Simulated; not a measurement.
# BiF3: one candidate structure, part 2 of 2

Aim: relax BiF3 from this start, structure reported for this formula (Fm-3m, No. 225), and see where it ends.

DFT PBE, scalar-relativistic, plane waves, PAW. The steps go on from the part before.

**4. Changed: xc_grid 3, eigensolver.kind davidson**

input.yaml

```yaml
crystal:
  lattice:
    - [0.0, 2.89265, 2.89265]
    - [2.89265, 0.0, 2.89265]
    - [2.89265, 2.89265, 0.0]
  atoms:
    - { symbol: Bi, position: [0.0, 0.0, 0.0] }
    - { symbol: F, position: [0.5, 0.5, 0.5] }
    - { symbol: F, position: [0.25, 0.25, 0.25] }
    - { symbol: F, position: [0.75, 0.75, 0.75] }
basis:
  ecutwfc: 420
  xc_grid: 3
kpoints:
  mp_grid: { grid: [8, 8, 8] }
hamiltonian:
  xc: pbe
scf:
  occupations: { method: gaussian, width: 0.02 }
  eigensolver: { kind: davidson }
output:
  forces: true
  eigenvalues: true
  stress: true
relax:
  adjacent_minimum: "off"
  f_tol: 0.01
  max_steps: 80
  cell: { stress_tol: 0.05 }
```

On the command line:

```console
$ dft run input.yaml --threads 1 --pin off --max-ram 2560MiB --backend cpu --events-out ev --progress --plain --runs-dir out
```

Output:

```text
Warning: RAYON_NUM_THREADS=1 ignored (pool sized by the plan → 1); use --threads N
Engine: dft, aarch64-unknown-linux-gnu
Pseudopotentials: kind: paw
Pseudopotential: Bi, paw, valence charge 15, recommended cutoff 420 eV (normal), Bi.paw
Pseudopotential: F, paw, valence charge 7, recommended cutoff 420 eV (normal), F.paw
Functional definition: PBE
  parameter kappa = 0.804
  parameter beta = 0.06672455060314922
  exchange = pbe_x(kappa = kappa, mu = beta*pi^2/3)
  correlation = pbe_c(beta = beta)
Crystal: 4 atoms, lattice volume = 48.408 Å³
Basis set: ecut = 420 eV, 941 PW (Γ), exchange–correlation on 90×90×90 points (27 copies of the dense FFT grid, shifted against one another)
Bands: 22, of which v1, the nominal top of the filled ones, is band 18 counted from 1 (17 counted from 0)
Symmetry: 48 space group operations
Space group: Fm-3m (ITA 225), of the structure as read, at distance tolerance 3.6e-5 Å
k-points: 29 of 512
Non-local potential: Bi, projectors of the file, l = 0: 2, l = 1: 2, l = 2: 2, l = 3: 2
Non-local potential: F, projectors of the file, l = 0: 2, l = 1: 2, l = 2: 1
PAW form: soft (Blöchl's): semilocal exchange-correlation on the pseudo side does not see the compensation charge
PAW one-centre angular grid: Bi, 590 points (default); XC on 64 Gauss nodes
PAW one-centre angular grid: F, 110 points (default); XC on 64 Gauss nodes
Initial density: superposition of atomic densities (neutral atoms: chi_scale 0, normalization atom), corrected by the library's trained network
Initial wavefunctions: pseudopotential atomic-orbital guess
Functional: x = pbe(κ = 0.804, μ = 0.2195149727645171), c = pbe(β = 0.06672455060314922)
SCF iter   1: F=—  HF=-14821.929995 eV  |F-HF|=—  |Δ(HF+E_count)|=         —  Δρ=1.29e-3  dr2=5.50e-4  ethr=1.77e-3  ⟨swp⟩=11.0  Hψ=2746  notcnv=1
preconditioner: auto → none  [insulator: Δε(μ)=4.044 eV  Ē_g=18.873 eV  σ=0.020 eV  W_gap=1.00  n_scr=14 (ndim 8)  ℏωp=32.0 eV  f_vac=0.000  D(μ)=0.00/eV (n_scr^D=0)  ε∞_Penn≈3.9]
SCF iter   2: F=—  HF=-14821.931545 eV  |F-HF|=—  |Δ(HF+E_count)|=   1.55e-3  Δρ=5.02e-4  dr2=6.10e-5  ethr=1.53e-6  ⟨swp⟩=5.2  Hψ=2245  notcnv=0  defer=27
iter 3 solved again at ethr=7.20e-9 eV; its pass at ethr=1.69e-7 eV (dr2=2.59e-6 eV) is discarded
SCF iter   3: F=—  HF=-14821.931777 eV  |F-HF|=—  |Δ(HF+E_count)|=   2.32e-4  Δρ=1.30e-4  dr2=2.56e-6  ethr=7.20e-9  ⟨swp⟩=3.3  Hψ=2758  notcnv=0  defer=11
SCF iter   4: F=—  HF=-14821.931790 eV  |F-HF|=—  |Δ(HF+E_count)|=   1.28e-5  Δρ=2.11e-5  dr2=1.29e-7  ethr=7.12e-9  ⟨swp⟩=3.3  Hψ=1490  notcnv=0  defer=10
iter 5 did not close the SCF: its close was put off for the readings that it lacked (scf_convergence_deferred on its scf_iter line)
SCF iter   5: F=-14821.931790 eV  HF=-14821.931790 eV  |F-HF|=3.24e-10  |Δ(HF+E_count)|=   7.53e-9  Δρ=4.21e-6  dr2=4.48e-9  ethr=3.58e-10  ⟨swp⟩=3.3  Hψ=1658  notcnv=0  defer=9
SCF iter   6: F=-14821.931790 eV  HF=-14821.931790 eV  |F-HF|=2.24e-10  |Δ(HF+E_count)|=   1.84e-9  Δρ=9.59e-7  dr2=2.34e-10  ethr=1.24e-11  ⟨swp⟩=3.7  Hψ=1645  notcnv=0  defer=7
SCF 1 converged in 6 iterations: F = -14821.931790 eV  dr2 = 2.34e-10
  Residual-converged pass: ⟨swp⟩=2.0  Hψ=1071  notcnv=0  max |occ|·‖R‖ = 6.6e-6 eV (tolerance 6.7e-6 eV)  dr2=2.36e-10  dr2_onsite=2.93e-11  max |Δocc| = 0.0e0
relax step   1: F+E_penalty+E_count = -14821.93178960 eV  Δ(F+E_penalty+E_count) = +0.000e0 eV  max|allowed force component| = 1.156e-17 eV/Å  Δτ_max = 0.0000 Å  P = +0.062 GPa  Ω = 48.408 Å³  (6 SCF iters, dr2 threshold 1.00e-7 eV, accepted)
Crystal: 4 atoms, lattice volume = 48.448 Å³
Initial density: handed on by an earlier stage of this run
Initial wavefunctions: those handed on with the density
iter 1 solved again at ethr=8.29e-7 eV; its pass at ethr=1.00e-1 eV (dr2=2.98e-4 eV) is discarded
SCF iter   1: F=—  HF=-14821.931597 eV  |F-HF|=—  |Δ(HF+E_count)|=         —  Δρ=6.23e-5  dr2=2.93e-6  ethr=8.29e-7  ⟨swp⟩=4.1  Hψ=2630  notcnv=0
preconditioner: auto → none  [insulator: Δε(μ)=4.035 eV  Ē_g=18.859 eV  σ=0.020 eV  W_gap=1.00  n_scr=14 (ndim 8)  ℏωp=32.0 eV  f_vac=0.000  D(μ)=0.00/eV (n_scr^D=0)  ε∞_Penn≈3.9]
SCF iter   2: F=—  HF=-14821.931596 eV  |F-HF|=—  |Δ(HF+E_count)|=   1.07e-6  Δρ=3.08e-5  dr2=5.01e-7  ethr=8.14e-9  ⟨swp⟩=3.2  Hψ=1304  notcnv=0
iter 3 solved again at ethr=3.15e-11 eV; its pass at ethr=1.39e-9 eV (dr2=1.13e-8 eV) is discarded
SCF iter   3: F=—  HF=-14821.931596 eV  |F-HF|=—  |Δ(HF+E_count)|=   1.17e-7  Δρ=6.05e-6  dr2=1.00e-8  ethr=3.15e-11  ⟨swp⟩=3.8  Hψ=2845  notcnv=0
eigensolver tolerance schedule: the retry pair's looser diagonalisation over-reported the residual by 0.13 of it (diagonalisation noise at 0.14 of the residual, at the tolerance the schedule requests for it); recorded, not acted on — ethr = c·dr2/N_el stays at c = 1.0e-1
iter 4 did not close the SCF: its close was put off for the readings that it lacked (scf_convergence_deferred on its scf_iter line)
SCF iter   4: F=-14821.931596 eV  HF=-14821.931596 eV  |F-HF|=3.15e-10  |Δ(HF+E_count)|=   2.65e-9  Δρ=1.41e-6  dr2=3.14e-10  ethr=2.78e-11  ⟨swp⟩=3.0  Hψ=1502  notcnv=0
iter 5 did not close the SCF: its close was put off for the readings that it lacked (scf_convergence_deferred on its scf_iter line)
SCF iter   5: F=-14821.931596 eV  HF=-14821.931596 eV  |F-HF|=6.18e-11  |Δ(HF+E_count)|=  4.13e-10  Δρ=3.96e-7  dr2=2.52e-11  ethr=1.00e-12  ⟨swp⟩=3.0  Hψ=1547  notcnv=0
SCF iter   6: F=-14821.931596 eV  HF=-14821.931596 eV  |F-HF|=1.82e-12  |Δ(HF+E_count)|=  6.37e-11  Δρ=7.50e-8  dr2=1.82e-12  ethr=1.00e-12  ⟨swp⟩=2.0  Hψ=1160  notcnv=0
SCF 2 converged in 6 iterations: F = -14821.931596 eV  dr2 = 1.82e-12
  Residual-converged pass: ⟨swp⟩=2.1  Hψ=1131  notcnv=0  max |occ|·‖R‖ = 2.1e-6 eV (tolerance 2.1e-6 eV)  dr2=1.76e-12  dr2_onsite=2.88e-13  max |Δocc| = 0.0e0
relax step   2: F+E_penalty+E_count = -14821.93159601 eV  Δ(F+E_penalty+E_count) = +1.936e-4 eV  max|allowed force component| = 7.748e-17 eV/Å  Δτ_max = 0.0000 Å  P = -0.052 GPa  Ω = 48.448 Å³  energy of the carried Pulay correction = -1.948e-4 eV  (6 SCF iters, dr2 threshold 9.71e-9 eV, accepted)
Crystal: 4 atoms, lattice volume = 48.430 Å³
iter 1 solved again at ethr=1.72e-7 eV; its pass at ethr=1.00e-1 eV (dr2=6.20e-5 eV) is discarded
SCF iter   1: F=—  HF=-14821.931688 eV  |F-HF|=—  |Δ(HF+E_count)|=         —  Δρ=2.84e-5  dr2=6.13e-7  ethr=1.72e-7  ⟨swp⟩=4.1  Hψ=2629  notcnv=0
preconditioner: auto → none  [insulator: Δε(μ)=4.035 eV  Ē_g=18.862 eV  σ=0.020 eV  W_gap=1.00  n_scr=14 (ndim 8)  ℏωp=32.0 eV  f_vac=0.000  D(μ)=0.00/eV (n_scr^D=0)  ε∞_Penn≈3.9]
SCF iter   2: F=—  HF=-14821.931688 eV  |F-HF|=—  |Δ(HF+E_count)|=   2.24e-7  Δρ=1.40e-5  dr2=1.04e-7  ethr=1.70e-9  ⟨swp⟩=3.2  Hψ=1304  notcnv=0
iter 3 solved again at ethr=6.63e-12 eV; its pass at ethr=2.90e-10 eV (dr2=2.39e-9 eV) is discarded
iter 3 did not close the SCF: its close was put off for the readings that it lacked (scf_convergence_deferred on its scf_iter line)
SCF iter   3: F=-14821.931688 eV  HF=-14821.931688 eV  |F-HF|=1.96e-10  |Δ(HF+E_count)|=   2.42e-8  Δρ=2.77e-6  dr2=2.11e-9  ethr=6.63e-12  ⟨swp⟩=3.8  Hψ=2847  notcnv=0
eigensolver tolerance schedule: the retry pair's looser diagonalisation over-reported the residual by 0.13 of it (diagonalisation noise at 0.14 of the residual, at the tolerance the schedule requests for it); recorded, not acted on — ethr = c·dr2/N_el stays at c = 1.0e-1
iter 4 did not close the SCF: its close was put off for the readings that it lacked (scf_convergence_deferred on its scf_iter line)
SCF iter   4: F=-14821.931688 eV  HF=-14821.931688 eV  |F-HF|=6.91e-11  |Δ(HF+E_count)|=  5.49e-10  Δρ=6.48e-7  dr2=6.69e-11  ethr=5.85e-12  ⟨swp⟩=3.0  Hψ=1500  notcnv=0
iter 5 did not close the SCF: its close was put off for the readings that it lacked (scf_convergence_deferred on its scf_iter line)
SCF iter   5: F=-14821.931688 eV  HF=-14821.931688 eV  |F-HF|=7.28e-12  |Δ(HF+E_count)|=  8.73e-11  Δρ=1.74e-7  dr2=5.04e-12  ethr=1.00e-12  ⟨swp⟩=2.1  Hψ=1165  notcnv=0
SCF iter   6: F=-14821.931688 eV  HF=-14821.931688 eV  |F-HF|=0.00e0  |Δ(HF+E_count)|=  1.46e-11  Δρ=6.40e-8  dr2=1.45e-12  ethr=1.00e-12  ⟨swp⟩=2.0  Hψ=1160  notcnv=0
SCF 3 converged in 6 iterations: F = -14821.931688 eV  dr2 = 1.45e-12
  Residual-converged pass: ⟨swp⟩=2.4  Hψ=1136  notcnv=0  max |occ|·‖R‖ = 1.7e-6 eV (tolerance 1.7e-6 eV)  dr2=1.39e-12  dr2_onsite=1.93e-13  max |Δocc| = 0.0e0
relax step   3: F+E_penalty+E_count = -14821.93168788 eV  Δ(F+E_penalty+E_count) = -9.187e-5 eV  max|allowed force component| = 7.170e-17 eV/Å  Δτ_max = 0.0000 Å  P = -0.000 GPa  Ω = 48.430 Å³  energy of the carried Pulay correction = -1.060e-4 eV  (6 SCF iters, dr2 threshold 6.82e-9 eV, accepted)
Initial wavefunctions: pseudopotential atomic-orbital guess (no wavefunctions were taken with the density)
iter 1 solved again at ethr=2.38e-6 eV; its pass at ethr=1.00e-1 eV (dr2=8.56e-4 eV) is discarded
SCF iter   1: F=—  HF=-14821.931687 eV  |F-HF|=—  |Δ(HF+E_count)|=         —  Δρ=6.88e-6  dr2=1.03e-8  ethr=2.38e-6  ⟨swp⟩=16.4  Hψ=5300  notcnv=6
eigensolver tolerance schedule: the retry pair's looser diagonalisation over-reported the residual by 83425.33 of it (diagonalisation noise at an unbounded share of the residual, at the tolerance the schedule requests for it); recorded, not acted on — ethr = c·dr2/N_el stays at c = 1.0e-1
preconditioner: auto → none  [insulator: Δε(μ)=4.036 eV  Ē_g=18.862 eV  σ=0.020 eV  W_gap=1.00  n_scr=14 (ndim 8)  ℏωp=32.0 eV  f_vac=0.000  D(μ)=0.00/eV (n_scr^D=0)  ε∞_Penn≈3.9]
SCF iter   2: F=—  HF=-14821.931688 eV  |F-HF|=—  |Δ(HF+E_count)|=   1.00e-6  Δρ=5.51e-6  dr2=7.05e-9  ethr=2.85e-11  ⟨swp⟩=6.1  Hψ=2843  notcnv=0  defer=1
SCF iter   3: F=—  HF=-14821.931688 eV  |F-HF|=—  |Δ(HF+E_count)|=   1.52e-9  Δρ=3.06e-6  dr2=2.22e-9  ethr=1.96e-11  ⟨swp⟩=2.0  Hψ=1161  notcnv=0
SCF iter   4: F=—  HF=-14821.931688 eV  |F-HF|=—  |Δ(HF+E_count)|=  4.35e-10  Δρ=1.46e-6  dr2=4.46e-10  ethr=6.16e-12  ⟨swp⟩=3.0  Hψ=1256  notcnv=0
SCF iter   5: F=—  HF=-14821.931688 eV  |F-HF|=—  |Δ(HF+E_count)|=  1.82e-11  Δρ=1.37e-6  dr2=3.94e-10  ethr=1.24e-12  ⟨swp⟩=2.0  Hψ=1160  notcnv=0
SCF iter   6: F=—  HF=-14821.931688 eV  |F-HF|=—  |Δ(HF+E_count)|=  3.64e-12  Δρ=1.30e-6  dr2=3.52e-10  ethr=1.09e-12  ⟨swp⟩=2.0  Hψ=1160  notcnv=0
SCF iter   7: F=—  HF=-14821.931688 eV  |F-HF|=—  |Δ(HF+E_count)|=  7.46e-11  Δρ=6.80e-7  dr2=1.03e-10  ethr=1.00e-12  ⟨swp⟩=2.0  Hψ=1160  notcnv=0
SCF iter   8: F=—  HF=-14821.931688 eV  |F-HF|=—  |Δ(HF+E_count)|=  1.46e-11  Δρ=5.44e-7  dr2=6.34e-11  ethr=1.00e-12  ⟨swp⟩=2.0  Hψ=1160  notcnv=0
SCF iter   9: F=-14821.931688 eV  HF=-14821.931688 eV  |F-HF|=5.46e-12  |Δ(HF+E_count)|=  1.27e-11  Δρ=1.07e-7  dr2=3.28e-12  ethr=1.00e-12  ⟨swp⟩=2.0  Hψ=1160  notcnv=0
SCF 4 converged in 9 iterations: F = -14821.931688 eV  dr2 = 3.28e-12
  Residual-converged pass: ⟨swp⟩=3.1  Hψ=1518  notcnv=0  max |occ|·‖R‖ = 1.3e-7 eV (tolerance 1.3e-7 eV)  dr2=1.80e-12  dr2_onsite=1.24e-13  max |Δocc| = 0.0e0
relax step   4: F+E_penalty+E_count = -14821.93168788 eV  Δ(F+E_penalty+E_count) = +1.819e-12 eV  max|allowed force component| = 7.055e-17 eV/Å  Δτ_max = 0.0000 Å  P = +0.004 GPa  Ω = 48.430 Å³  stress off target by 4.03e-3 GPa  SCF on the basis re-selected at this cell (its energy is not comparable with the rows above)  (9 SCF iters)
basis re-selected at this cell: Δ(F+E_penalty+E_count) = +1.819e-12 eV, ΔP = +0.004 GPa vs the last step (what re-selecting the basis moved, of the pressure what is left beyond the Pulay correction that the steps carried, after the strain that the cell walked since its last selection, with what the two solves' SCF thresholds leave and, on support functions, any second-order correction that the steps lacked; it is no measure of the basis error at this ecutwfc). This SCF's stress stands 4.03e-3 GPa from its target on what of the cell is left free (relax.cell.stress_tol is 5.00e-2 GPa) and its largest allowed force component is 7.05e-17 eV/Å (relax.f_tol is 1.00e-2 eV/Å): within both
SCF converged after 9 iterations
Free energy (F): -14821.931688 eV
Harris-Foulkes:  -14821.931688 eV  (|F-HF|=5.46e-12)
Internal energy: -14821.931688 eV  (E = F + TS)
E sigma→0 (E₀):  -14821.931688 eV
Fermi energy:    10.338738 eV
--- Per-component energies (eV) ---
  E_band       = -99.648572
  E_kinetic    = 918.168430
  E_local      = -2563.584808  (includes V_loc(G=0)·N_el)
  E_nonlocal   = 785.305845
  E_hartree    = 848.385737
  E_xc         = -392.080641
  E_vxc        = -452.482212  (∫ρ·V_xc dr)
  E_paw        = -11263.547080  (= ΣΔE_a)
  E_vpaw       = -483.833040  (= ΣTr[D̂ρ^β])
  E_aug_tail   = 0.005683  (compensation charges beyond the density's cutoff)
  E_ewald      = -3154.584852
  E_smearing   = -0.000000  (= −TS)
  E_closure    = 0.000000  (closes the sum)
  Σ components = -14821.931688   (vs F -14821.931688, Δ=0.00e0)
--- Forces (eV/Å), atoms counted from 1 ---
  atom   1  Bi     0.00000000    -0.00000000    -0.00000000
  atom   2  F      0.00000000    -0.00000000     0.00000000
  atom   3  F     -0.00000000    -0.00000000    -0.00000000
  atom   4  F      0.00000000     0.00000000     0.00000000
  max |Σ_I F_I| component: 9.25e-18 eV/Å
--- Stress (GPa, compression-positive) ---
        0.004028      -0.000000      -0.000000
       -0.000000       0.004028      -0.000000
       -0.000000      -0.000000       0.004028
  P = ⅓ Tr σ = 0.0040 GPa (0.040 kbar)
--- Band table (eV; the first three rows and the last of 29) ---
  k-point 0: bands = ["-13.7800", "-13.4700", "-13.4700", "-13.4700", "-13.4332", "-13.4332", "-12.7374", "-10.7406", "0.8032", "5.0226", "5.0226", "5.0226", "5.4871", "5.4871", "5.4871", "7.2400", "7.2400", "7.2400", "14.1934", "14.1934", "14.1934", "22.0987"]
  k-point 1: bands = ["-13.7329", "-13.5461", "-13.4670", "-13.4670", "-13.4333", "-13.4333", "-12.6575", "-10.7667", "0.5715", "4.7435", "4.9540", "4.9540", "5.4271", "5.4271", "5.7680", "7.3735", "7.3735", "7.6555", "13.8406", "14.1478", "14.1478", "22.3784"]
  k-point 2: bands = ["-13.8046", "-13.4666", "-13.4616", "-13.4616", "-13.4315", "-13.4315", "-12.5399", "-10.8322", "0.0288", "4.5232", "4.8292", "4.8292", "5.2714", "5.2714", "6.4159", "7.6634", "7.6634", "8.0889", "13.2680", "14.0629", "14.0629", "23.0566"]
  k-point 28: bands = ["-13.8501", "-13.8501", "-13.4731", "-13.4278", "-13.4278", "-12.6049", "-12.6049", "-10.9788", "-1.0503", "3.8722", "4.2857", "4.2857", "6.1396", "6.2439", "6.4114", "7.8697", "7.8697", "8.3208", "13.8429", "13.8429", "14.6475", "22.0239"]
--- Relaxed structure (3 steps of the walk, 3 accepted, 1 SCFs on fresh bases) ---
  F+E_penalty+E_count = -14821.93168788 eV   max|allowed force component| = 7.055e-17 eV/Å   (the final SCF, on the basis selected at the relaxed cell)
  cell:  # Å, volume = 48.4301 Å³
    - [1.5923037602798716e-35, 2.893088013684915, 2.893088013684915]
    - [2.893088013684915, -3.184607520559744e-35, 2.893088013684915]
    - [2.893088013684915, 2.893088013684915, 6.050754289063511e-35]
  atoms:
    - { symbol: Bi, position: [1.5794357112668172e-36, -4.524284112891228e-37, 3.6275547468032036e-36] }
    - { symbol: F, position: [0.5, 0.5, 0.5] }
    - { symbol: F, position: [0.25, 0.25, 0.25] }
    - { symbol: F, position: [0.7500000000000002, 0.7500000000000002, 0.7500000000000002] }
```

Wall time 9.9 s (1 thread of Arm Neoverse V2, shared host); peak memory 0.34 GiB.

```
    run     ending  energy change  pressure (GPa)  gap (eV)  force (eV/Å)  cycles   time
 step 3  converged              0             0.0      4.04          0.00       -  7.7 s
variant  converged   0.0 meV/atom             0.0      4.04          0.00       -  9.9 s
```

Changing the numerical grids and solver hardly moves the energy: 0.0 meV/atom.

**5. Results**

The summary covers parts 1 to 2. Changes of volume or cell count from the first structure of part 1.

Formation energies count from the elements, computed with the same settings in runs not shown here.

| quantity | value |
| --- | --- |
| cell (conventional) | a = 5.786 Å, b = 5.786 Å, c = 5.786 Å, α = 90.00°, β = 90.00°, γ = 90.00° |
| space group | Fm-3m (No. 225) |
| volume | 12.11 Å³/atom |
| gap on the mesh | 4.04 eV |
| formation energy from the elements | -2.150 eV/atom |

In words: The space group stayed Fm-3m, and from the first guess the volume went from 12.10 to 12.11 Å³/atom. With -2.15 eV/atom it lies under the elements, which doesn't yet make it stable against other compounds of them. These runs have no spin-orbit coupling; with Bi it would split and shift bands.

These are semilocal Kohn-Sham gaps, which aren't the measured quantity. Such gaps usually fall short of the measured ones; spin-orbit coupling, left out here, narrows gaps with Bi, so the two errors partly cancel.
